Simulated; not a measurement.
## Cu3O2: the effect of target pressure

Crystal: Cu3O2.

```
Cu O
1.0
    -2.02298    2.02298    3.67362
     2.02298   -2.02298    3.67362
     2.02298    2.02298   -3.67362
Cu O
3 2
Cartesian
  0.0000 0.0000 0.0000
  0.0000 2.0230 1.8368
  2.0230 0.0000 1.8368
  0.0000 2.0230 0.0000
  2.0230 0.0000 0.0000
```

The cell comes from a database or a generator and needn't be the stable form of this composition.

Alike in all runs:

| Property | Result |
| --- | --- |
| Program | unnamed code |
| Task | relaxation of cell and atoms |
| Functional | PBE |
| Potentials or basis | built-in PAW |
| Cutoff | 420 eV (not typed: the program's choice for these potentials) |
| k mesh | 9 × 9 × 9 |
| Occupations | fermi-dirac, width 0.05 eV |
| Spin | no spin polarisation |

Each run relaxes the cell or the atoms first.

Question: One run gave: relaxed volume 11.17 Å³/atom. Which target pressure did it use?
A. 20 GPa
B. 10 GPa
C. 2 GPa
D. 5 GPa
E. 0 GPa

Answer: B.

| target pressure | relaxed volume (Å³/atom) |
| --- | --- |
| 0 GPa | 12.14 |
| 2 GPa | 11.90 |
| 5 GPa | 11.59 |
| 10 GPa | 11.17 |
| 20 GPa | 10.54 |
| 30 GPa | 10.06 |

Caveats: the plane-wave basis is chosen anew once the cell has moved, so the energies of steps on either side of that aren't comparable; an odd number of electrons without spin polarisation forces a metal; a magnetic or distorted state may lie lower; the run has no spin polarisation; the volume moved by over 15 % (some runs).

Run times: 6 timed runs behind this (PBE cell relaxation; inputs of 5 atoms) needed 34 to 46 s of wall time each (median 36 s), on 2 threads of Arm Neoverse V2. Launch command: `dft run input.yaml --threads 2 --pin off --max-ram 5632MiB --backend cpu --events-out ev --progress --plain --runs-dir out`. The hosts were shared, so the times are rough. The program was a development build.
